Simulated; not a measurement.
**A two-dimensional sheet of SnO: a line through an energy map**

Program: an electronic-structure code. Level of theory: DFT PBE+D3(BJ), scalar-relativistic, plane waves, PAW. These are calculated values, not measurements.

### Step 1. Starting point

The structure is tetragonal, space group P4/nmm (No. 129). Conventional cell: a = 3.693 Å, b = 3.693 Å, c = 30.634 Å, α = 90.00°, β = 90.00°, γ = 90.00°. Around Sn (site symmetry 4mm) lie 4 O at 2.21 Å. O (site symmetry -4m2) is surrounded by 4 Sn at 2.21 Å.

Structure file:

```
CELL_PARAMETERS angstrom
3.69300 0.00001 0.00000
-0.00001 3.69300 0.00000
0.00000 0.00000 30.63443
ATOMIC_POSITIONS crystal
Sn 0.99985 0.99985 0.46058
O 0.99985 0.49985 0.50000
O 0.49985 0.99985 0.50000
Sn 0.49985 0.49985 0.53942
```


### Step 2. What is varied

Atoms count from 1 in the order of the input.

The lattice constant and the thickness of a sheet are varied, nothing relaxed.

The axes are (1) lattice constant a of the sheet (both vectors scaled alike): 7 values from 3.630 to 4.012 Å; (2) thickness: height of Sn4 above Sn1, all heights scaled alike: 7 values from 2.210 to 2.518 Å.

Nothing else is relaxed. Points are written as (first, second).

### Step 3. Point (3.693 Å, 2.415 Å)

Along c the cell is not periodic, so the sheet has no images above or below.

input.yaml reads:

```yaml
crystal:
  lattice:
    - [3.693, 5.2014e-06, 0.0]
    - [-5.0527e-06, 3.693, 0.0]
    - [0.0, 0.0, 30.6344295364]
  atoms:
    - { symbol: Sn, position: [0.9998502647, 0.9998502647, 0.4605842377] }
    - { symbol: O, position: [0.9998512697, 0.499850813, 0.500000656] }
    - { symbol: O, position: [0.499850813, 0.9998512697, 0.500000656] }
    - { symbol: Sn, position: [0.4998491665, 0.4998491665, 0.5394171076] }
  periodic: [true, true, false]
basis:
  ecutwfc: 420
kpoints:
  mp_grid: { grid: [6, 6, 1] }
hamiltonian:
  xc: pbe
  dispersion: d3bj
scf:
  occupations: { method: gaussian, width: 0.02 }
output:
  forces: true
  stress: true
  eigenvalues: true
```

On the command line:

```
$ dft run input.yaml --threads 1 --pin off --max-ram 3072MiB --backend cpu --events-out ev --progress --plain --runs-dir out
```

What time and memory should one allow on 1 thread of AMD EPYC 7R43 (Zen 3), shared host?

About 7.6 s, with a peak of 0.58 GiB.
